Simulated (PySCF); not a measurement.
# Es(73+), Es(74+): ionisation energy in even-tempered 17s13p7d4f3g, part 2 of 2

Each state of einsteinium is computed at each level; their differences give the ionisation energy. How far do the methods differ?

PySCF 2.14.0; even-tempered 17s13p7d4f3g, the spin-free X2C one-electron Hamiltonian (Gaussian nucleus). The scripts are equivalent inputs of a driver's runs.

## 3. Es(74+): the ladder of methods

#### UHF

input.py reads:

```python
from pyscf import gto, scf, dft, mp, cc
mol = gto.M(atom="Es 0 0 0", charge=74, spin=3, symmetry="D2h",
            basis=gto.etbs([(0, 17, 25, 2.5), (1, 13, 32, 2.5), (2, 7, 32, 2.5), (3, 4, 120, 2.7), (4, 3, 190, 2.7)]),
            nucmod="G")
mf = scf.UHF(mol).sfx2c1e()
mf.irrep_nelec = {'Ag': (5, 4), 'B1g': (1, 1), 'B2g': (1, 0), 'B3g': (1, 0), 'B1u': (2, 2), 'B2u': (2, 2), 'B3u': (2, 2)}
mf.kernel()
```

The program printed:

```text
damping factor = 0
level_shift factor = 0
DIIS = <class 'pyscf.scf.diis.CDIIS'>
diis_start_cycle = 1
diis_space = 10
diis_damp = 0
SCF conv_tol = 1e-09
SCF conv_tol_grad = None
number electrons alpha = 14  beta = 11
cycle= 1 E= -27992.2224734599  delta_E= -0.0112  |g|= 0.0524  |ddm|= 0.00612
cycle= 2 E= -27992.2224803577  delta_E= -6.9e-06  |g|= 0.00139  |ddm|= 0.000173
cycle= 3 E= -27992.2224803628  delta_E= -5.15e-09  |g|= 5.81e-06  |ddm|= 5.11e-06
cycle= 4 E= -27992.2224803629  delta_E= -4.37e-11  |g|= 2.13e-07  |ddm|= 3.32e-08
converged SCF energy = -27992.2224803629  <S^2> = 3.7500719  2S+1 = 4.000036
```

CPU time 34 s on a shared host, the integrals not counted.

The occupied shells:

```csv
shell,electrons,mean orbital energy (eV),spread (eV),rms radius (bohr)
1s α,1,-144988.6,0,0.0136
1s β,1,-144987.9,0,0.0136
2s α,1,-32531.9,0,0.0549
2s β,1,-32497.3,0,0.0549
2p α,3,-27581.1,0,0.0527
2p β,3,-27542.0,0,0.0527
3s α,1,-12160.4,0,0.137
3s β,1,-12111.2,0,0.137
3p α,3,-10757.4,0,0.142
3p β,3,-10700.6,0,0.142
3d α,5,-9668.2,11.146,0.129
3d β,2,-9637.1,0,0.129
```

⟨S²⟩ = 3.750, ⟨L²⟩ = 12.00.

Spin-orbit constants on these orbitals (cm⁻¹; bare nucleus, screened nucleus, mean field): 3d 990100, 890100, 879300. To first order in LS coupling the lowest level has J = 9/2 and lies 164 eV below the centre of the term.

Spin-orbit coupling is strong in this species (close to jj coupling), so the high-spin LS determinant is a model state, not a physical level.

#### LDA

input.py differs from the last one in:

```diff
@@ -4,3 +4,3 @@
             nucmod="G")
-mf = scf.UHF(mol).sfx2c1e()
+mf = dft.UKS(mol, xc="LDA,VWN").sfx2c1e()
 mf.irrep_nelec = {'Ag': (5, 4), 'B1g': (1, 1), 'B2g': (1, 0), 'B3g': (1, 0), 'B1u': (2, 2), 'B2u': (2, 2), 'B3u': (2, 2)}
```

The program printed:

```text
damping factor = 0
level_shift factor = 0
DIIS = <class 'pyscf.scf.diis.CDIIS'>
diis_start_cycle = 1
diis_space = 10
diis_damp = 0
SCF conv_tol = 1e-09
SCF conv_tol_grad = None
number electrons alpha = 14  beta = 11
XC functionals = LDA,VWN
    P. A. M. Dirac.,  Math. Proc. Cambridge Philos. Soc. 26, 376 (1930)
    F. Bloch.,  Z. Phys. 57, 545 (1929)
    S. H. Vosko, L. Wilk, and M. Nusair.,  Can. J. Phys. 58, 1200 (1980)
cycle= 1 E= -27977.4691265587  delta_E= -0.0353  |g|= 0.114  |ddm|= 0.0263
cycle= 2 E= -27977.4691364873  delta_E= -9.93e-06  |g|= 0.00774  |ddm|= 0.000472
cycle= 3 E= -27977.469136601  delta_E= -1.14e-07  |g|= 0.000352  |ddm|= 5e-05
cycle= 4 E= -27977.4691366014  delta_E= -3.42e-10  |g|= 2.81e-06  |ddm|= 2.66e-06
converged SCF energy = -27977.4691366014  <S^2> = 3.7500117  2S+1 = 4.0000058
```

It used 2 s of CPU time after the integrals (shared host).

#### PBE

input.py differs from the last one in:

```diff
@@ -4,3 +4,3 @@
             nucmod="G")
-mf = dft.UKS(mol, xc="LDA,VWN").sfx2c1e()
+mf = dft.UKS(mol, xc="PBE").sfx2c1e()
 mf.irrep_nelec = {'Ag': (5, 4), 'B1g': (1, 1), 'B2g': (1, 0), 'B3g': (1, 0), 'B1u': (2, 2), 'B2u': (2, 2), 'B3u': (2, 2)}
```

The program printed:

```text
damping factor = 0
level_shift factor = 0
DIIS = <class 'pyscf.scf.diis.CDIIS'>
diis_start_cycle = 1
diis_space = 10
diis_damp = 0
SCF conv_tol = 1e-09
SCF conv_tol_grad = None
number electrons alpha = 14  beta = 11
XC functionals = PBE
    J. P. Perdew, K. Burke, and M. Ernzerhof.,  Phys. Rev. Lett. 77, 3865 (1996)
    J. P. Perdew, K. Burke, and M. Ernzerhof.,  Phys. Rev. Lett. 78, 1396 (1997)
    J. P. Perdew, K. Burke, and M. Ernzerhof.,  Phys. Rev. Lett. 77, 3865 (1996)
    J. P. Perdew, K. Burke, and M. Ernzerhof.,  Phys. Rev. Lett. 78, 1396 (1997)
cycle= 1 E= -27997.6090363599  delta_E= -0.0362  |g|= 0.0552  |ddm|= 0.0196
cycle= 2 E= -27997.6090369462  delta_E= -5.86e-07  |g|= 0.000808  |ddm|= 0.000126
cycle= 3 E= -27997.6090369467  delta_E= -4.87e-10  |g|= 2.85e-05  |ddm|= 3.53e-06
converged SCF energy = -27997.6090369467  <S^2> = 3.7500169  2S+1 = 4.0000085
```

CPU time 1.7 s on a shared host, the integrals not counted.

#### PBE0

input.py differs from the last one in:

```diff
@@ -4,3 +4,3 @@
             nucmod="G")
-mf = dft.UKS(mol, xc="PBE").sfx2c1e()
+mf = dft.UKS(mol, xc="PBE0").sfx2c1e()
 mf.irrep_nelec = {'Ag': (5, 4), 'B1g': (1, 1), 'B2g': (1, 0), 'B3g': (1, 0), 'B1u': (2, 2), 'B2u': (2, 2), 'B3u': (2, 2)}
```

The program printed:

```text
damping factor = 0
level_shift factor = 0
DIIS = <class 'pyscf.scf.diis.CDIIS'>
diis_start_cycle = 1
diis_space = 10
diis_damp = 0
SCF conv_tol = 1e-09
SCF conv_tol_grad = None
number electrons alpha = 14  beta = 11
XC functionals = PBE0
    C. Adamo and V. Barone.,  J. Chem. Phys. 110, 6158 (1999)
    M. Ernzerhof and G. E. Scuseria.,  J. Chem. Phys. 110, 5029 (1999)
cycle= 1 E= -27996.6009201826  delta_E= -0.0222  |g|= 0.0396  |ddm|= 0.0145
cycle= 2 E= -27996.6009209514  delta_E= -7.69e-07  |g|= 0.000559  |ddm|= 9.62e-05
cycle= 3 E= -27996.6009209517  delta_E= -2.22e-10  |g|= 9.71e-06  |ddm|= 1.96e-06
converged SCF energy = -27996.6009209517  <S^2> = 3.7500265  2S+1 = 4.0000132
```

CPU time 4.1 s on a shared host, the integrals not counted.

#### r2SCAN

input.py differs from the last one in:

```diff
@@ -4,3 +4,3 @@
             nucmod="G")
-mf = dft.UKS(mol, xc="PBE0").sfx2c1e()
+mf = dft.UKS(mol, xc="R2SCAN").sfx2c1e()
 mf.irrep_nelec = {'Ag': (5, 4), 'B1g': (1, 1), 'B2g': (1, 0), 'B3g': (1, 0), 'B1u': (2, 2), 'B2u': (2, 2), 'B3u': (2, 2)}
```

The program printed:

```text
damping factor = 0
level_shift factor = 0
DIIS = <class 'pyscf.scf.diis.CDIIS'>
diis_start_cycle = 1
diis_space = 10
diis_damp = 0
SCF conv_tol = 1e-09
SCF conv_tol_grad = None
number electrons alpha = 14  beta = 11
XC functionals = R2SCAN
    J. W. Furness, A. D. Kaplan, J. Ning, J. P. Perdew, and J. Sun.,  J. Phys. Chem. Lett. 11, 8208-8215 (2020)
    J. W. Furness, A. D. Kaplan, J. Ning, J. P. Perdew, and J. Sun.,  J. Phys. Chem. Lett. 11, 9248-9248 (2020)
    J. W. Furness, A. D. Kaplan, J. Ning, J. P. Perdew, and J. Sun.,  J. Phys. Chem. Lett. 11, 8208-8215 (2020)
    J. W. Furness, A. D. Kaplan, J. Ning, J. P. Perdew, and J. Sun.,  J. Phys. Chem. Lett. 11, 9248-9248 (2020)
cycle= 1 E= -27996.9454892726  delta_E= -0.0209  |g|= 0.0501  |ddm|= 0.0118
cycle= 2 E= -27996.9454902626  delta_E= -9.9e-07  |g|= 0.00108  |ddm|= 0.000107
cycle= 3 E= -27996.9454902634  delta_E= -8.66e-10  |g|= 5.42e-05  |ddm|= 3.36e-06
cycle= 4 E= -27996.9454902634  delta_E= 3.64e-11  |g|= 2.66e-06  |ddm|= 3.4e-07
converged SCF energy = -27996.9454902634  <S^2> = 3.7500337  2S+1 = 4.0000168
```

CPU time 5.1 s on a shared host, the integrals not counted.

#### B3LYP

input.py differs from the last one in:

```diff
@@ -4,3 +4,3 @@
             nucmod="G")
-mf = dft.UKS(mol, xc="R2SCAN").sfx2c1e()
+mf = dft.UKS(mol, xc="B3LYP").sfx2c1e()
 mf.irrep_nelec = {'Ag': (5, 4), 'B1g': (1, 1), 'B2g': (1, 0), 'B3g': (1, 0), 'B1u': (2, 2), 'B2u': (2, 2), 'B3u': (2, 2)}
```

The program printed:

```text
damping factor = 0
level_shift factor = 0
DIIS = <class 'pyscf.scf.diis.CDIIS'>
diis_start_cycle = 1
diis_space = 10
diis_damp = 0
SCF conv_tol = 1e-09
SCF conv_tol_grad = None
number electrons alpha = 14  beta = 11
XC functionals = B3LYP
    P. J. Stephens, F. J. Devlin, C. F. Chabalowski, and M. J. Frisch.,  J. Phys. Chem. 98, 11623 (1994)
cycle= 1 E= -27996.8783636449  delta_E= -0.0246  |g|= 0.0379  |ddm|= 0.0162
cycle= 2 E= -27996.8783643862  delta_E= -7.41e-07  |g|= 0.00108  |ddm|= 0.00013
cycle= 3 E= -27996.8783643877  delta_E= -1.44e-09  |g|= 6.95e-05  |ddm|= 5.35e-06
cycle= 4 E= -27996.8783643877  delta_E= -1.82e-11  |g|= 2.16e-06  |ddm|= 4.77e-07
converged SCF energy = -27996.8783643877  <S^2> = 3.750023  2S+1 = 4.0000115
```

CPU time 4.7 s on a shared host, the integrals not counted.

#### BP86

input.py differs from the last one in:

```diff
@@ -4,3 +4,3 @@
             nucmod="G")
-mf = dft.UKS(mol, xc="B3LYP").sfx2c1e()
+mf = dft.UKS(mol, xc="B88,P86").sfx2c1e()
 mf.irrep_nelec = {'Ag': (5, 4), 'B1g': (1, 1), 'B2g': (1, 0), 'B3g': (1, 0), 'B1u': (2, 2), 'B2u': (2, 2), 'B3u': (2, 2)}
```

The program printed:

```text
damping factor = 0
level_shift factor = 0
DIIS = <class 'pyscf.scf.diis.CDIIS'>
diis_start_cycle = 1
diis_space = 10
diis_damp = 0
SCF conv_tol = 1e-09
SCF conv_tol_grad = None
number electrons alpha = 14  beta = 11
XC functionals = B88,P86
    A. D. Becke.,  Phys. Rev. A 38, 3098 (1988)
    J. P. Perdew.,  Phys. Rev. B 33, 8822 (1986)
cycle= 1 E= -28000.3488609822  delta_E= -0.0367  |g|= 0.0662  |ddm|= 0.0178
cycle= 2 E= -28000.3488624634  delta_E= -1.48e-06  |g|= 0.00268  |ddm|= 0.000183
cycle= 3 E= -28000.3488624741  delta_E= -1.07e-08  |g|= 0.00017  |ddm|= 1.55e-05
cycle= 4 E= -28000.3488624742  delta_E= -8e-11  |g|= 2.53e-06  |ddm|= 1.21e-06
converged SCF energy = -28000.3488624742  <S^2> = 3.7500166  2S+1 = 4.0000083
```

CPU time 2.7 s on a shared host, the integrals not counted.

#### MP2 (outer shells)

input.py differs from the last one in:

```diff
@@ -4,4 +4,5 @@
             nucmod="G")
-mf = dft.UKS(mol, xc="B88,P86").sfx2c1e()
+mf = scf.UHF(mol).sfx2c1e()
 mf.irrep_nelec = {'Ag': (5, 4), 'B1g': (1, 1), 'B2g': (1, 0), 'B3g': (1, 0), 'B1u': (2, 2), 'B2u': (2, 2), 'B3u': (2, 2)}
 mf.kernel()
+mp.UMP2(mf, frozen=5).kernel()
```

This step left no log, only its results.

CPU time 5.5 s on a shared host, the integrals not counted.

With 15 electrons correlated, the MP2 correlation energy is -0.62193 hartree (-0.20430 same spin, -0.41763 opposite spin); the SCS form gives -0.56926. Largest pairs of shells: 3p-3d -0.2482, 3d-3d -0.1900, 3p-3p -0.0862, 3s-3d -0.0473, 3s-3p -0.0440.

Radial density 4πr²ρ of Es(74+) at UHF, without picture-change correction:

```csv
r (bohr),density,spin density
0.000283,14.9,0.000
0.000475,26.4,-0.001
0.000799,44.9,-0.001
0.00134,72.7,-0.002
0.00226,109,-0.003
0.00380,145,-0.003
0.00640,159,-0.002
0.0108,137,0.015
0.0181,128,0.205
0.0304,180,1.830
0.0512,158,10.101
0.0861,126,25.637
0.145,108,17.962
0.244,8.92,1.452
0.410,0.0336,0.007
```

## 4. Orbital energies side by side

Highest occupied Hartree-Fock shell of each state: Es(73+) 3d β at -9449.4 eV; Es(74+) 3d β at -9637.1 eV.

## 5. The energy differences

Ionisation energy: Es(73+) [Ar] 3d8 (3F) → Es(74+) [Ar] 3d7 (4F).

```csv
method,value (eV),less the reference (eV),"CPU time, both states (s)"
UHF,9441.5,+111.5,67
LDA,9439.5,+109.5,3.8
PBE,9440.1,+110.1,4.4
PBE0,9441.0,+111.0,9.8
r2SCAN,9443.4,+113.4,10
B3LYP,9441.2,+111.2,9.5
BP86,9441.1,+111.1,4.8
MP2 (outer shells),9443.0,+113.0,76
SCS-MP2 (outer shells),9442.9,+112.9,76
```

Reference: 9330 ± 90 eV (theoretical estimate listed by NIST; NIST Atomic Spectra Database, ionization energies). Spin-orbit coupling is strong in these open shells (close to jj coupling). The scalar numbers leave it out, so it can dominate the gap to the real levels. For this ion Breit and QED terms and the two-electron picture change, all absent here, are large against electron correlation.

Times are CPU seconds on a shared host without the integrals; correlated rows include their Hartree-Fock run, whose time holds the symmetry-adapted start and any spin-orbit constants, while functionals begin from orbitals already made.

## 6. Summary of results

What follows sums up all 2 parts.

```
                  quantity                                                          value
ionisation energy, Es(73+)  UHF 9441.5, MP2 (outer shells) 9443.0 eV; reference 9330 ± 90
```

The methods span 3.831 eV, from LDA (9439.5) to r2SCAN (9443.4). The reference is uncertain or not like for like (spin-orbit coupling or other relativistic terms), so no ranking of close methods is drawn. The basis is finite, and no extrapolation was made.
